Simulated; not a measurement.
# FeBiO4: what a guessed cell relaxes into, part 3 of 4

Aim: relax a trial structure of FeBiO4 and see where it ends.

DFT PBE, scalar-relativistic, plane waves, PAW. The steps go on from the part before.

## Step 4: Final relaxation

The end of the coarse run is made exact in the group found at a tolerance of 0.06 Å and reduced to its primitive cell.

input.yaml reads:

```yaml
crystal:
  lattice:
    - [0.0, 3.2477713496, 3.2477713496]
    - [3.2477713496, 0.0, 3.2477713496]
    - [3.2477713496, 3.2477713496, 0.0]
  atoms:
    - { symbol: Fe, position: [0.25, 0.25, 0.25], spin: 3.43 }
    - { symbol: Bi, position: [0.0, 0.0, 0.0] }
    - { symbol: O, position: [0.6250511617, 0.6250511617, 0.1248465149] }
    - { symbol: O, position: [0.6250511617, 0.1248465149, 0.6250511617] }
    - { symbol: O, position: [0.1248465149, 0.6250511617, 0.6250511617] }
    - { symbol: O, position: [0.6250511617, 0.6250511617, 0.6250511617] }
basis:
  ecutwfc: 420
kpoints:
  mp_grid: { grid: [10, 10, 10] }
hamiltonian:
  xc: pbe
scf:
  occupations: { method: gaussian, width: 0.1 }
output:
  forces: true
  stress: true
  eigenvalues: true
  populations: true
magnetization:
  spin_polarized: true
relax:
  adjacent_minimum: "off"
  f_tol: 0.01
  max_steps: 80
  cell: { stress_tol: 0.05 }
```

Started as:

```sh
> dft run input.yaml --threads 1 --pin off --max-ram 2560MiB --backend cpu --events-out ev --progress --plain --runs-dir out
```

The program printed:

```text
Warning: RAYON_NUM_THREADS=1 ignored (pool sized by the plan → 1); use --threads N
Engine: dft, x86_64-unknown-linux-gnu
Pseudopotentials: kind: paw
Pseudopotential: Fe, paw, valence charge 16, recommended cutoff 420 eV (normal), Fe.paw
Pseudopotential: Bi, paw, valence charge 15, recommended cutoff 420 eV (normal), Bi.paw
Pseudopotential: O, paw, valence charge 6, recommended cutoff 420 eV (normal), O.paw
Functional definition: PBE
  parameter kappa = 0.804
  parameter beta = 0.06672455060314922
  exchange = pbe_x(kappa = kappa, mu = beta*pi^2/3)
  correlation = pbe_c(beta = beta)
Crystal: 6 atoms, lattice volume = 68.515 Å³
Basis set: ecut = 420 eV, 1363 PW (Γ), exchange–correlation on 64×64×64 points (8 copies of the dense FFT grid, shifted against one another)
Bands: 36, of which v1, the nominal top of the filled ones, is band 28 counted from 1 (27 counted from 0)
Symmetry: 24 space group operations
Space group: F-43m (ITA 216), of the structure as read, at distance tolerance 4.1e-5 Å
Magnetic group: BNS 216.74 (UNI 1576), of the structure as read, at distance tolerance 4.1e-5 Å
k-points: 47 of 1000 (time reversal used)
Non-local potential: Fe, projectors of the file, l = 0: 3, l = 1: 2, l = 2: 3, l = 3: 1
Non-local potential: Bi, projectors of the file, l = 0: 2, l = 1: 2, l = 2: 2, l = 3: 2
Non-local potential: O, projectors of the file, l = 0: 2, l = 1: 2, l = 2: 1
PAW form: soft (Blöchl's): semilocal exchange-correlation on the pseudo side does not see the compensation charge
PAW one-centre angular grid: Fe, 590 points (default); XC on 64 Gauss nodes
PAW one-centre angular grid: Bi, 590 points (default); XC on 64 Gauss nodes
PAW one-centre angular grid: O, 110 points (default); XC on 64 Gauss nodes
Initial density: superposition of atomic densities (chi_scale 0.1, normalization cell, long waves kept (reshape's long-wave potential 0.03 eV rms))
Starting moments: Σ|m| = 3.43 μB on 1 of 6 sites
Initial wavefunctions: pseudopotential atomic-orbital guess
Functional: x = pbe(κ = 0.804, μ = 0.2195149727645171), c = pbe(β = 0.06672455060314922)
SCF iter   1: F=—  HF=-19133.513491 eV  |F-HF|=—  |Δ(HF+E_count)|=         —  Δρ=1.68e-1 (↑1.06e-1 ↓1.68e-1)  dr2=5.95e1  dr2_m=8.65e-1  M=2.488 μB ∫|m|=2.635 μB  β_m=0.30  ethr=3.10e-3  ⟨swp⟩=6.4  Hψ=12747  notcnv=0
Mixer restart at iter 1: flushing history
preconditioner: auto → Kerker (q_TF=auto, 2.630 Å⁻¹)  [metal: Δε(μ)=0.014 eV  Ē_g=12.999 eV  σ=0.100 eV  W_gap=0.08  n_scr=14 (ndim 8)  ℏωp=30.8 eV  f_vac=0.000  D(μ)=8.22/eV (n_scr^D=112)]
spin=Collinear: Kerker preconditioning applied to the charge; magnetization (m = ρ↑ − ρ↓) channel mixes plain (no charge-response kernel on spin).
SCF iter   2: F=—  HF=-19132.086402 eV  |F-HF|=—  |Δ(HF+E_count)|=    1.43e0  Δρ=4.65e-2 (↑3.67e-2 ↓4.65e-2)  dr2=4.92e0  dr2_m=1.11e-1  M=2.838 μB ∫|m|=3.150 μB  β_m=0.33  ethr=3.10e-3  ⟨swp⟩=3.0  Hψ=8118  notcnv=0  defer=146
SCF iter   3: F=—  HF=-19131.629824 eV  |F-HF|=—  |Δ(HF+E_count)|=   4.57e-1  Δρ=2.53e-2 (↑2.32e-2 ↓2.53e-2)  dr2=1.50e0  dr2_m=4.10e-2  M=2.905 μB ∫|m|=3.223 μB  β_m=0.54  ethr=3.10e-3  ⟨swp⟩=2.0  Hψ=4679  notcnv=0  defer=147
SCF iter   4: F=—  HF=-19131.216919 eV  |F-HF|=—  |Δ(HF+E_count)|=   4.13e-1  Δρ=1.80e-2 (↑1.04e-2 ↓1.80e-2)  dr2=2.32e-1  dr2_m=2.23e-2  M=3.144 μB ∫|m|=3.453 μB  β_m=0.69  ethr=2.73e-3  ⟨swp⟩=2.5  Hψ=5414  notcnv=0  defer=140
SCF iter   5: F=—  HF=-19131.354357 eV  |F-HF|=—  |Δ(HF+E_count)|=         —  Δρ=1.93e-2 (↑7.48e-3 ↓1.93e-2)  dr2=2.37e-1  dr2_m=7.62e-2  M=3.299 μB ∫|m|=3.652 μB  β_m=0.69  ethr=4.21e-4  ⟨swp⟩=2.4  Hψ=5473  notcnv=0  defer=130
Mixer restart at iter 5: flushing history
SCF iter   6: F=—  HF=-19131.396947 eV  |F-HF|=—  |Δ(HF+E_count)|=   4.26e-2  Δρ=7.33e-3 (↑7.33e-3 ↓4.77e-3)  dr2=6.59e-2  dr2_m=1.93e-3  M=3.178 μB ∫|m|=3.579 μB  β_m=0.64  ethr=4.21e-4  ⟨swp⟩=2.2  Hψ=5957  notcnv=0  defer=126
SCF iter   7: F=—  HF=-19131.380641 eV  |F-HF|=—  |Δ(HF+E_count)|=   1.63e-2  Δρ=7.48e-3 (↑1.35e-3 ↓7.48e-3)  dr2=4.79e-2  dr2_m=7.56e-3  M=3.253 μB ∫|m|=3.657 μB  β_m=0.63  ethr=1.20e-4  ⟨swp⟩=2.0  Hψ=7160  notcnv=0  defer=126
SCF iter   8: F=—  HF=-19131.380370 eV  |F-HF|=—  |Δ(HF+E_count)|=   2.71e-4  Δρ=2.33e-3 (↑1.12e-3 ↓2.33e-3)  dr2=4.13e-3  dr2_m=1.30e-3  M=3.212 μB ∫|m|=3.640 μB  β_m=0.63  ethr=8.71e-5  ⟨swp⟩=2.0  Hψ=4481  notcnv=0  defer=125
SCF iter   9: F=—  HF=-19131.380116 eV  |F-HF|=—  |Δ(HF+E_count)|=   2.54e-4  Δρ=9.86e-4 (↑9.86e-4 ↓9.38e-4)  dr2=3.31e-4  dr2_m=4.61e-4  M=3.174 μB ∫|m|=3.632 μB  β_m=0.81  ethr=7.50e-6  ⟨swp⟩=2.1  Hψ=4464  notcnv=0  defer=125
SCF iter  10: F=—  HF=-19131.380996 eV  |F-HF|=—  |Δ(HF+E_count)|=   8.80e-4  Δρ=1.40e-3 (↑1.32e-3 ↓1.40e-3)  dr2=3.48e-5  dr2_m=1.14e-3  M=3.120 μB ∫|m|=3.639 μB  β_m=0.69  ethr=6.01e-7  ⟨swp⟩=2.0  Hψ=5140  notcnv=0  defer=126
SCF iter  11: F=-19131.386630 eV  HF=-19131.385040 eV  |F-HF|=1.59e-3  |Δ(HF+E_count)|=   4.04e-3  Δρ=2.85e-3 (↑2.44e-3 ↓2.85e-3)  dr2=5.49e-4  dr2_m=4.30e-3  M=2.964 μB ∫|m|=3.709 μB  β_m=0.40  ethr=6.33e-8  ⟨swp⟩=3.0  Hψ=7158  notcnv=0  defer=126
SCF iter  12: F=-19131.392605 eV  HF=-19131.390640 eV  |F-HF|=1.96e-3  |Δ(HF+E_count)|=   5.60e-3  Δρ=3.27e-3 (↑2.62e-3 ↓3.27e-3)  dr2=7.21e-4  dr2_m=5.38e-3  M=2.850 μB ∫|m|=3.792 μB  β_m=0.58  ethr=6.33e-8  ⟨swp⟩=3.2  Hψ=6890  notcnv=0  defer=126
SCF iter  13: F=-19131.396664 eV  HF=-19131.398893 eV  |F-HF|=2.23e-3  |Δ(HF+E_count)|=   8.25e-3  Δρ=2.84e-3 (↑5.49e-4 ↓2.84e-3)  dr2=3.94e-3  dr2_m=1.65e-3  M=2.744 μB ∫|m|=3.938 μB  β_m=0.85  ethr=6.33e-8  ⟨swp⟩=3.0  Hψ=7859  notcnv=0  defer=126
SCF iter  14: F=-19131.398182 eV  HF=-19131.400537 eV  |F-HF|=2.35e-3  |Δ(HF+E_count)|=         —  Δρ=3.84e-3 (↑3.84e-3 ↓3.04e-3)  dr2=2.53e-3  dr2_m=6.56e-3  M=2.702 μB ∫|m|=4.012 μB  β_m=0.85  ethr=6.33e-8  ⟨swp⟩=3.0  Hψ=7778  notcnv=0  defer=126
Mixer restart at iter 14: flushing history
SCF iter  15: F=—  HF=-19131.399663 eV  |F-HF|=—  |Δ(HF+E_count)|=   8.74e-4  Δρ=1.14e-3 (↑1.14e-3 ↓1.09e-3)  dr2=4.33e-4  dr2_m=5.90e-4  M=2.711 μB ∫|m|=4.000 μB  β_m=0.92  ethr=6.33e-8  ⟨swp⟩=3.0  Hψ=6915  notcnv=0  defer=126
SCF iter  16: F=—  HF=-19131.399835 eV  |F-HF|=—  |Δ(HF+E_count)|=   1.72e-4  Δρ=9.42e-4 (↑9.42e-4 ↓7.41e-4)  dr2=1.05e-3  dr2_m=1.03e-4  M=2.716 μB ∫|m|=3.995 μB  β_m=0.72  ethr=6.33e-8  ⟨swp⟩=3.0  Hψ=6814  notcnv=0  defer=126
SCF iter  17: F=—  HF=-19131.399506 eV  |F-HF|=—  |Δ(HF+E_count)|=   3.29e-4  Δρ=4.54e-4 (↑2.02e-4 ↓4.54e-4)  dr2=4.08e-5  dr2_m=6.31e-5  M=2.717 μB ∫|m|=3.986 μB  β_m=0.86  ethr=6.33e-8  ⟨swp⟩=2.7  Hψ=6377  notcnv=0  defer=126
SCF iter  18: F=—  HF=-19131.399547 eV  |F-HF|=—  |Δ(HF+E_count)|=   4.10e-5  Δρ=3.51e-4 (↑9.43e-5 ↓3.51e-4)  dr2=8.92e-5  dr2_m=2.25e-5  M=2.719 μB ∫|m|=3.979 μB  β_m=0.93  ethr=6.33e-8  ⟨swp⟩=2.1  Hψ=4881  notcnv=0  defer=126
SCF iter  19: F=—  HF=-19131.399540 eV  |F-HF|=—  |Δ(HF+E_count)|=   7.32e-6  Δρ=9.86e-5 (↑4.99e-5 ↓9.86e-5)  dr2=7.43e-6  dr2_m=1.57e-6  M=2.720 μB ∫|m|=3.979 μB  β_m=0.90  ethr=6.33e-8  ⟨swp⟩=2.1  Hψ=5410  notcnv=0  defer=126
SCF iter  20: F=—  HF=-19131.399543 eV  |F-HF|=—  |Δ(HF+E_count)|=   3.02e-6  Δρ=5.04e-5 (↑1.84e-5 ↓5.04e-5)  dr2=2.02e-6  dr2_m=3.83e-7  M=2.720 μB ∫|m|=3.979 μB  β_m=0.95  ethr=1.35e-8  ⟨swp⟩=2.0  Hψ=4527  notcnv=0  defer=126
SCF iter  21: F=—  HF=-19131.399543 eV  |F-HF|=—  |Δ(HF+E_count)|=   1.61e-7  Δρ=1.06e-5 (↑3.78e-6 ↓1.06e-5)  dr2=1.04e-7  dr2_m=1.56e-8  M=2.720 μB ∫|m|=3.978 μB  β_m=0.98  ethr=3.66e-9  ⟨swp⟩=2.2  Hψ=4641  notcnv=0  defer=126
SCF iter  22: F=—  HF=-19131.399543 eV  |F-HF|=—  |Δ(HF+E_count)|=   4.08e-9  Δρ=2.48e-6 (↑1.72e-6 ↓2.48e-6)  dr2=5.46e-9  dr2_m=1.19e-9  M=2.720 μB ∫|m|=3.978 μB  β_m=0.99  ethr=1.90e-10  ⟨swp⟩=1.6  Hψ=3709  notcnv=0  defer=126
SCF iter  23: F=-19131.399543 eV  HF=-19131.399543 eV  |F-HF|=2.37e-9  |Δ(HF+E_count)|=  1.49e-10  Δρ=1.53e-6 (↑2.44e-7 ↓1.53e-6)  dr2=2.65e-9  dr2_m=2.70e-10  M=2.720 μB ∫|m|=3.978 μB  ethr=9.93e-12  ⟨swp⟩=8.6  Hψ=12808  notcnv=0
at 4 of the mixer's solves, the last at iteration 13, it left a direction of its history that read negative out of its fit and stepped the other way along it
SCF 1 converged in 23 iterations: F = -19131.399543 eV  dr2 = 2.65e-9
relax step   1: F+E_penalty+E_count = -19131.39954323 eV  Δ(F+E_penalty+E_count) = +0.000e0 eV  max|allowed force component| = 1.998e-2 eV/Å  Δτ_max = 0.0000 Å  P = -0.519 GPa  Ω = 68.515 Å³  (23 SCF iters, dr2 threshold 1.00e-7 eV, accepted)
[... 15 lines left out ...]
relax step   2: F+E_penalty+E_count = -19131.40188941 eV  Δ(F+E_penalty+E_count) = -2.346e-3 eV  max|allowed force component| = 5.610e-3 eV/Å  Δτ_max = 0.0019 Å  P = +0.197 GPa  Ω = 68.141 Å³  energy of the carried Pulay correction = +1.800e-3 eV  (7 SCF iters, dr2 threshold 6.00e-7 eV, accepted)
[... 13 lines left out ...]
relax step   3: F+E_penalty+E_count = -19131.40150263 eV  Δ(F+E_penalty+E_count) = +3.868e-4 eV  max|allowed force component| = 1.604e-3 eV/Å  Δτ_max = 0.0004 Å  P = +0.009 GPa  Ω = 68.236 Å³  energy of the carried Pulay correction = +1.343e-3 eV  (8 SCF iters, dr2 threshold 9.66e-8 eV, accepted)
[... 14 lines left out ...]
relax step   4: F+E_penalty+E_count = -19131.40021233 eV  Δ(F+E_penalty+E_count) = +1.290e-3 eV  max|allowed force component| = 1.588e-3 eV/Å  Δτ_max = 0.0000 Å  P = -0.025 GPa  Ω = 68.236 Å³  stress off target by 2.54e-2 GPa  SCF on the basis re-selected at this cell (its energy is not comparable with the rows above)  (10 SCF iters)
basis re-selected at this cell: Δ(F+E_penalty+E_count) = +1.290e-3 eV, ΔP = -0.034 GPa vs the last step (what re-selecting the basis moved, of the pressure what is left beyond the Pulay correction that the steps carried, after the strain that the cell walked since its last selection, with what the two solves' SCF thresholds leave and, on support functions, any second-order correction that the steps lacked; it is no measure of the basis error at this ecutwfc). This SCF's stress stands 2.54e-2 GPa from its target on what of the cell is left free (relax.cell.stress_tol is 5.00e-2 GPa) and its largest allowed force component is 1.59e-3 eV/Å (relax.f_tol is 1.00e-2 eV/Å): within both
SCF converged after 10 iterations
Magnetization: 2.7200 μB (28.8600 up, 26.1400 down)
Absolute magnetization: 4.0074 μB (∫|ρ↑−ρ↓|, with the PAW one-centre terms)
Spin contamination: 0.7475 ħ² per cell (⟨S²⟩ above its minimum at these occupations)
Per-site moments (μB) at R_I (Å): [(3.101598642658879, 1.1091925015525343), (-0.066655201683834, 1.10943374122872), (-0.06503992205682396, 0.9448937150210822), (-0.06503992205682366, 0.9448937150210822), (-0.06503992205682363, 0.9448937150210822), (-0.06503992205682348, 0.9448937150210822)]
Free energy (F): -19131.400212 eV
Harris-Foulkes:  -19131.400212 eV  (|F-HF|=3.64e-12)
Internal energy: -19131.365880 eV  (E = F + TS)
E sigma→0 (E₀):  -19131.383046 eV
Entropy (-TS):   -0.034332 eV (-5.722 meV/atom)
Fermi energy:    11.426517 eV
--- Per-component energies (eV) ---
  E_band       = -332.586370
  E_kinetic    = 1325.471822
  E_local      = -4672.616798  (includes V_loc(G=0)·N_el)
  E_nonlocal   = 989.171121
  E_hartree    = 1708.832693
  E_xc         = -555.561951
  E_vxc        = -660.718697  (∫ρ·V_xc dr)
  E_paw        = -12662.352695  (= ΣΔE_a)
  E_vpaw       = -731.567924  (= ΣTr[D̂ρ^β])
  E_aug_tail   = 0.008684  (compensation charges beyond the density's cutoff)
  E_ewald      = -5264.318755
  E_smearing   = -0.034332  (= −TS)
  E_closure    = 0.000000  (closes the sum)
  Σ components = -19131.400212   (vs F -19131.400212, Δ=0.00e0)
--- Forces (eV/Å), atoms counted from 1 ---
  atom   1  Fe    -0.00000000     0.00000000     0.00000000
  atom   2  Bi     0.00000000    -0.00000000    -0.00000000
  atom   3  O      0.00158810     0.00158810    -0.00158810
  atom   4  O      0.00158810    -0.00158810     0.00158810
  atom   5  O     -0.00158810     0.00158810     0.00158810
  atom   6  O     -0.00158810    -0.00158810    -0.00158810
  max |Σ_I F_I| component: 8.33e-17 eV/Å
--- Stress (GPa, compression-positive) ---
       -0.025378       0.000000       0.000000
        0.000000      -0.025378      -0.000000
        0.000000      -0.000000      -0.025378
  P = ⅓ Tr σ = -0.0254 GPa (-0.254 kbar)
--- Band table (eV; the first three rows and the last of 94) ---
  k-point 0 ↑: bands = ["-77.5255", "-43.6049", "-43.6049", "-43.6049", "-11.7532", "-11.7532", "-11.7532", "-11.7105", "-11.7105", "-8.2558", "-4.8440", "-4.8440", "-4.8440", "1.6979", "5.4040", "5.7974", "5.7974", "5.7974", "6.9118", "6.9118", "9.0684", "9.0684", "9.0684", "9.5816", "9.5816", "11.2080", "11.2080", "11.2080", "12.3989", "12.3989", "12.3989", "13.3609", "13.3609", "13.3609", "15.1189", "21.5687"]
[... 3 lines left out ...]
--- Relaxed structure (3 steps of the walk, 3 accepted, 1 SCFs on fresh bases) ---
  F+E_penalty+E_count = -19131.40021233 eV   max|allowed force component| = 1.588e-3 eV/Å   (the final SCF, on the basis selected at the relaxed cell)
  cell:  # Å, volume = 68.2356 Å³
    - [5.095372032895591e-34, 3.243349600163705, 3.243349600163705]
    - [3.243349600163705, 4.5858348296060266e-34, 3.243349600163705]
    - [3.243349600163705, 3.243349600163705, -4.127251346645428e-33]
  atoms:
    - { symbol: Fe, position: [0.25, 0.25, 0.25] }
    - { symbol: Bi, position: [1.6691479414321478e-20, 6.954783089302384e-21, -2.7819132357188024e-21] }
    - { symbol: O, position: [0.6248504909597411, 0.6248504909597411, 0.12544852712077625] }
    - { symbol: O, position: [0.6248504909597411, 0.12544852712077625, 0.6248504909597411] }
    - { symbol: O, position: [0.12544852712077625, 0.6248504909597411, 0.6248504909597411] }
    - { symbol: O, position: [0.6248504909597411, 0.6248504909597411, 0.6248504909597411] }
--- Löwdin populations: 6 sites ---
  site symbol       q [e]    m [muB]
     0     Fe     15.0309     3.1468
     1     Bi     13.8389    -0.1601
     2      O      6.4725    -0.0623
     3      O      6.4725    -0.0623
     4      O      6.4725    -0.0623
     5      O      6.4725    -0.0623
  spilling = 0.004367 (of n_electrons = 55.000000)
```

It took 2.2 min on 1 thread of Intel Xeon Platinum 8259CL at 2.50GHz (Skylake/Cascade Lake), shared host; peak memory 0.54 GiB.

Step by step:

| step | E - E(step 1) (eV/cell) | largest force component (eV/Å) | pressure (GPa) | volume (Å³) |
| --- | --- | --- | --- | --- |
| 1 | 0.0000 | 0.0200 | -0.52 | 68.52 |
| 2 | -0.0023 | 0.0056 | 0.20 | 68.14 |
| 3 | -0.0020 | 0.0016 | 0.01 | 68.24 |
| 4 | -0.0007 | 0.0016 | -0.03 | 68.24 |

Step 1 is the start. Step 4 repeats the geometry before it on a plane-wave basis chosen anew for that cell, so its energy need not be comparable with the rows above.

Lengths and angles in the start's conventional setting:

|  | before | after | change |
| --- | --- | --- | --- |
| a (Å) | 6.496 | 6.487 | -0.1 % |
| b (Å) | 6.496 | 6.487 | -0.1 % |
| c (Å) | 6.496 | 6.487 | -0.1 % |
| volume (Å³/atom) | 11.42 | 11.37 | -0.4 % |
| shortest distance (Å) | 2.296 | 2.291 | -0.2 % |
| space group (0.01 Å) | F-43m | F-43m | same |

The run keeps the 24 symmetry operations of the start, so it could not have lowered the symmetry.

Per atom:

| atom | moment in the atom's sphere (μB) | Löwdin electrons |
| --- | --- | --- |
| Fe1 | 3.10 | 15.03 |
| Bi2 | -0.07 | 13.84 |
| O3 | -0.07 | 6.47 |
| O4 | -0.07 | 6.47 |
| O5 | -0.07 | 6.47 |
| O6 | -0.07 | 6.47 |

The Löwdin counts miss 0.24 of the 55 electrons, which the atomic orbitals do not span, so they are no charges.

(Continued in part 4 of 4.)
